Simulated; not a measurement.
# Ge(OH)H3 (GeH₄O): one molecule under many settings

Aim: run Ge(OH)H3 (GeH₄O) under a spread of inputs, and see what each costs and gives.

Method: the settings change from run to run; program: unnamed code, Gaussian basis.

## 1. The molecule

The structure was relaxed beforehand with PBE-D4 in a triple-zeta def2 set.

6 atoms, charge 0, spin multiplicity 1.

Atoms are counted from 1 here; the program's logs count them from 0.

Bond lengths: Ge1–O2 1.807 Å, Ge1–H4 1.552 Å, Ge1–H5 1.552 Å, Ge1–H6 1.541 Å, O2–H3 0.971 Å. Angles: O2–Ge1–H4 110.1°, O2–Ge1–H5 110.1°, O2–Ge1–H6 103.7°, H4–Ge1–H5 109.7°, H4–Ge1–H6 111.6°, H5–Ge1–H6 111.6°, Ge1–O2–H3 110.9°.

## 2. PBEsol/def2-TZVP

This run has multiplicity 3, coordinates scaled by 1.25.

Contents of in.yaml:

```yaml
crystal:
  periodic: [false, false, false]
  atoms:
    - {symbol: Ge, position_ang: [-0.081963, -0.153669, -0.527470]}
    - {symbol: O, position_ang: [-0.100841, -0.152214, 1.731187]}
    - {symbol: H, position_ang: [0.452228, 0.836132, 2.168610]}
    - {symbol: H, position_ang: [1.745790, -0.153136, -1.178821]}
    - {symbol: H, position_ang: [-1.017238, 1.406528, -1.202727]}
    - {symbol: H, position_ang: [-0.997989, -1.783628, -0.990779]}
basis:
  gaussian: {orbitals: def2-TZVP}
magnetization: {spin_polarized: true, initial_magnetization: 2}
hamiltonian: {xc: {name: PBEsol}}
scf: {omitted_lower_state_checks: [starts]}
output: {forces: true}
```

Run with:

```bash
> dft run in.yaml --threads 4 --pin off --events-out ev --progress --plain --max-ram 3916MiB
```

Log:

```text
Functional definition: PBEsol
  name "PBEsol"
  cite "Perdew et al., Phys. Rev. Lett. 100, 136406 (2008) doi:10.1103/PhysRevLett.100.136406"
  cite "Perdew, Burke & Ernzerhof, Phys. Rev. Lett. 77, 3865 (1996) doi:10.1103/PhysRevLett.77.3865"
  parent pbesol
  exchange = pbesol_x
  correlation = pbesol_c
these checks for a lower state are left out or cut short: starts
685 factors; their error is unknown
mean field evaluation 1: about -58555.6070 eV, gradient 5.0e1 eV
mean field evaluation 2: about -58352.2998 eV, gradient 1.4e2 eV
mean field evaluation 4: about -58539.8056 eV, gradient 6.5e1 eV
mean field evaluation 8: about -58565.4220 eV, gradient 4.3e0 eV
mean field evaluation 16: about -58565.5081 eV, gradient 9.7e-2 eV
mean field -58565.50810735 eV, -2152.2427258178 hartree, gradient 1.4e-5 eV, S^2 2.015837; 0 other end points of the search recorded, 0 dependent functions left out
the calculation of the forces begins
reference -58565.50814189 eV, -2152.2427270874 hartree; 23, 21 occupied and 80, 82 virtual orbitals, 685 factors
Total energy: -58565.50814189 eV, -2152.2427270874 hartree
Atom 0 at    -0.081963    -0.153669    -0.527470 Å, force    -0.441671    -0.771882     0.485829 eV/Å
Atom 1 at    -0.100841    -0.152214     1.731187 Å, force     2.156199     3.842912     1.036205 eV/Å
Atom 2 at     0.452228     0.836132     2.168610 Å, force    -2.188199    -3.912194    -1.853579 eV/Å
Atom 3 at     1.745790    -0.153136    -1.178821 Å, force    -1.097283     0.073818     0.050492 eV/Å
Atom 4 at    -1.017238     1.406528    -1.202727 Å, force     0.630342    -0.902011     0.066159 eV/Å
Atom 5 at    -0.997989    -1.783628    -0.990779 Å, force     0.940611     1.669356     0.214894 eV/Å
Dipole moment:     0.185387     0.330819     0.145245 e Å
Checks for a lower state left out: starts
```

It took 1.1 s on 4 threads of Arm Neoverse V2, shared host.

Largest force 4.851 eV/Å, dipole 1.95 D, ⟨S²⟩ 2.016.

## 3. SPW92/6-31G*

Set apart from the defaults: atoms shaken by 0.15 Å, finite nuclei.

Contents of in.yaml:

```yaml
crystal:
  periodic: [false, false, false]
  atoms:
    - {symbol: Ge, position_ang: [-0.058322, -0.260272, -0.393881]}
    - {symbol: O, position_ang: [-0.006641, -0.171246, 1.242899]}
    - {symbol: H, position_ang: [0.164149, 0.797541, 1.658355]}
    - {symbol: H, position_ang: [1.638301, -0.197430, -1.053254]}
    - {symbol: H, position_ang: [-0.810795, 0.914253, -0.834734]}
    - {symbol: H, position_ang: [-0.692469, -1.094138, -0.766727]}
basis:
  gaussian: {orbitals: "6-31G*", nuclear_model: gaussian}
hamiltonian: {xc: {name: SPW92}}
scf: {omitted_lower_state_checks: [starts]}
```

Launched as before.

Log:

```text
Functional definition: SPW92
  name "SPW92"
  cite "Dirac, Proc. Camb. Phil. Soc. 26, 376 (1930) doi:10.1017/S0305004100016108"
  cite "Slater, Phys. Rev. 81, 385 (1951) doi:10.1103/PhysRev.81.385"
  cite "Perdew & Wang, Phys. Rev. B 45, 13244 (1992) doi:10.1103/PhysRevB.45.13244"
  exchange = slater_x
  correlation = pw_c
these checks for a lower state are left out or cut short: starts
682 factors; their error is unknown
mean field evaluation 1: about -58511.0354 eV, gradient 5.8e1 eV
mean field evaluation 2: about -58473.5339 eV, gradient 1.4e2 eV
mean field evaluation 4: about -58516.5394 eV, gradient 6.5e0 eV
mean field evaluation 8: about -58516.5705 eV, gradient 1.2e-1 eV
mean field -58516.57050960 eV, -2150.4443022718 hartree, gradient 4.9e-5 eV, S^2 0.000000; 0 other end points of the search recorded, 0 dependent functions left out
reference -58516.57054358 eV, -2150.4443035204 hartree; 22, 22 occupied and 36, 36 virtual orbitals, 682 factors
Total energy: -58516.57054358 eV, -2150.4443035204 hartree
Checks for a lower state left out: starts
```

Wall time 0.2 s (4 threads of Arm Neoverse V2, shared host).

## 4. B2GP-PLYP/def2-SVP

Set apart from the defaults: charge -1, multiplicity 2, finite nuclei.

Contents of in.yaml:

```yaml
crystal:
  periodic: [false, false, false]
  atoms:
    - {symbol: Ge, position_ang: [-0.065570, -0.122936, -0.421976]}
    - {symbol: O, position_ang: [-0.080673, -0.121771, 1.384950]}
    - {symbol: H, position_ang: [0.361782, 0.668906, 1.734888]}
    - {symbol: H, position_ang: [1.396632, -0.122509, -0.943057]}
    - {symbol: H, position_ang: [-0.813791, 1.125222, -0.962182]}
    - {symbol: H, position_ang: [-0.798391, -1.426902, -0.792623]}
basis:
  gaussian: {orbitals: def2-SVP, nuclear_model: gaussian}
total_charge: -1
magnetization: {spin_polarized: true, initial_magnetization: 1}
hamiltonian: {xc: {name: B2GP-PLYP}}
scf: {omitted_lower_state_checks: [starts]}
```

Same command.

Log, shortened:

```text
Functional definition: B2GP-PLYP
  name "B2GP-PLYP"
  cite "Karton, Tarnopolsky, Lamère, Schatz & Martin, J. Phys. Chem. A 112, 12868 (2008) doi:10.1021/jp801805p"
  cite "Becke, Phys. Rev. A 38, 3098 (1988) doi:10.1103/PhysRevA.38.3098"
  cite "Lee, Yang & Parr, Phys. Rev. B 37, 785 (1988) doi:10.1103/PhysRevB.37.785"
[...]
650 factors; integrals over basis functions are off by at most 1.3e-3 eV
[...]
mean field -58597.48694980 eV, -2153.4179266020 hartree, gradient 6.2e-6 eV, S^2 0.756019; 0 other end points of the search recorded, 0 dependent functions left out
10 core orbitals not correlated: weight in the atoms' cores, before any rotation towards them, 1.000 or more for the frozen orbitals, at most 0.000 for the correlated occupied ones
reference -58597.48706037 eV, -2153.4179306652 hartree; 13, 12 occupied and 43, 44 virtual orbitals, 650 factors
second order -14.04482657 eV of doubles, -0.00000000 eV of singles
Total energy: -58602.54319793 eV, -2153.6037402936 hartree
Checks for a lower state left out: starts
```

It took 0.9 s on 4 threads of Arm Neoverse V2, shared host.

⟨S²⟩ 0.756.

## 5. revPBE0/6-31G*

Set apart from the defaults: a grid of angular degree 47, D3(BJ) dispersion, relativity set to scalar.

Edit in.yaml of step 4 so:

```diff
@@ -10,6 +10,4 @@
 basis:
-  gaussian: {orbitals: def2-SVP, nuclear_model: gaussian}
-total_charge: -1
-magnetization: {spin_polarized: true, initial_magnetization: 1}
-hamiltonian: {xc: {name: B2GP-PLYP}}
-scf: {omitted_lower_state_checks: [starts]}
+  gaussian: {orbitals: "6-31G*", final_grid: {core_spheres: 20, valence_spheres: 16, degree: 47}}
+hamiltonian: {xc: {name: revPBE0}, dispersion: d3bj, pseudopotentials: {relativity: scalar}}
+output: {forces: true}
```

Same command.

Log, shortened:

```text
Functional definition: revPBE0
  name "revPBE0"
  cite "Zhang & Yang, Phys. Rev. Lett. 80, 890 (1998) doi:10.1103/PhysRevLett.80.890"
  cite "Adamo & Barone, J. Chem. Phys. 110, 6158 (1999) doi:10.1063/1.478522"
  cite "Perdew, Burke & Ernzerhof, Phys. Rev. Lett. 77, 3865 (1996) doi:10.1103/PhysRevLett.77.3865"
[...]
562 factors; integrals over basis functions are off by at most 5.4e-4 eV
[...]
mean field -59091.97700021 eV, -2171.5901007771 hartree, gradient 9.5e-6 eV, S^2 0.000000; 0 other end points of the search recorded, 0 dependent functions left out
[...]
reference -59091.97703242 eV, -2171.5901019608 hartree; 22, 22 occupied and 36, 36 virtual orbitals, 562 factors
Total energy: -59092.13227056 eV, -2171.5958068574 hartree
Relativity: scalar
Atom 0 at    -0.065570    -0.122936    -0.421976 Å, force     0.018075     0.036787     0.288230 eV/Å
Atom 1 at    -0.080673    -0.121771     1.384950 Å, force     0.078576     0.136702    -0.172842 eV/Å
Atom 2 at     0.361782     0.668906     1.734888 Å, force    -0.104594    -0.188689    -0.187876 eV/Å
Atom 3 at     1.396632    -0.122509    -0.943057 Å, force    -0.159118    -0.004313     0.025213 eV/Å
Atom 4 at    -0.813791     1.125222    -0.962182 Å, force     0.078155    -0.138269     0.027075 eV/Å
Atom 5 at    -0.798391    -1.426902    -0.792623 Å, force     0.088905     0.157782     0.020200 eV/Å
Dipole moment:     0.147064     0.258092    -0.187640 e Å
```

It took 0.8 s on 4 threads of Arm Neoverse V2, shared host.

Largest force 0.291 eV/Å, dipole 1.69 D.

## 6. The runs in one table

| level | charge | multiplicity | geometry | functions | energy (eV) | time |
| --- | --- | --- | --- | --- | --- | --- |
| PBEsol/def2-TZVP | 0 | 3 | scaled | 103 | -58565.508 | 1.1 s |
| SPW92/6-31G* | 0 | 1 | shaken | 58 | -58516.571 | 0.2 s |
| B2GP-PLYP/def2-SVP | -1 | 2 | relaxed | 66 | -58602.543 | 0.9 s |
| revPBE0/6-31G* | 0 | 1 | relaxed | 58 | -59092.132 | 0.8 s |

## 7. Results

```
quantity                    value
    runs                        4
quickest      SPW92/6-31G*, 0.2 s
 slowest  PBEsol/def2-TZVP, 1.1 s
```

**Reading.** The runs differ in state or geometry as well as level, so their energies can't be set against each other. Run time spans a factor of 6, from SPW92/6-31G* to PBEsol/def2-TZVP. The jobs differ in tasks and options as well as level. At the PBE-D4/def2-TZVP geometry and in the same state, runs without warnings or point charges leave forces up to 0.29 eV/Å (revPBE0/6-31G*).
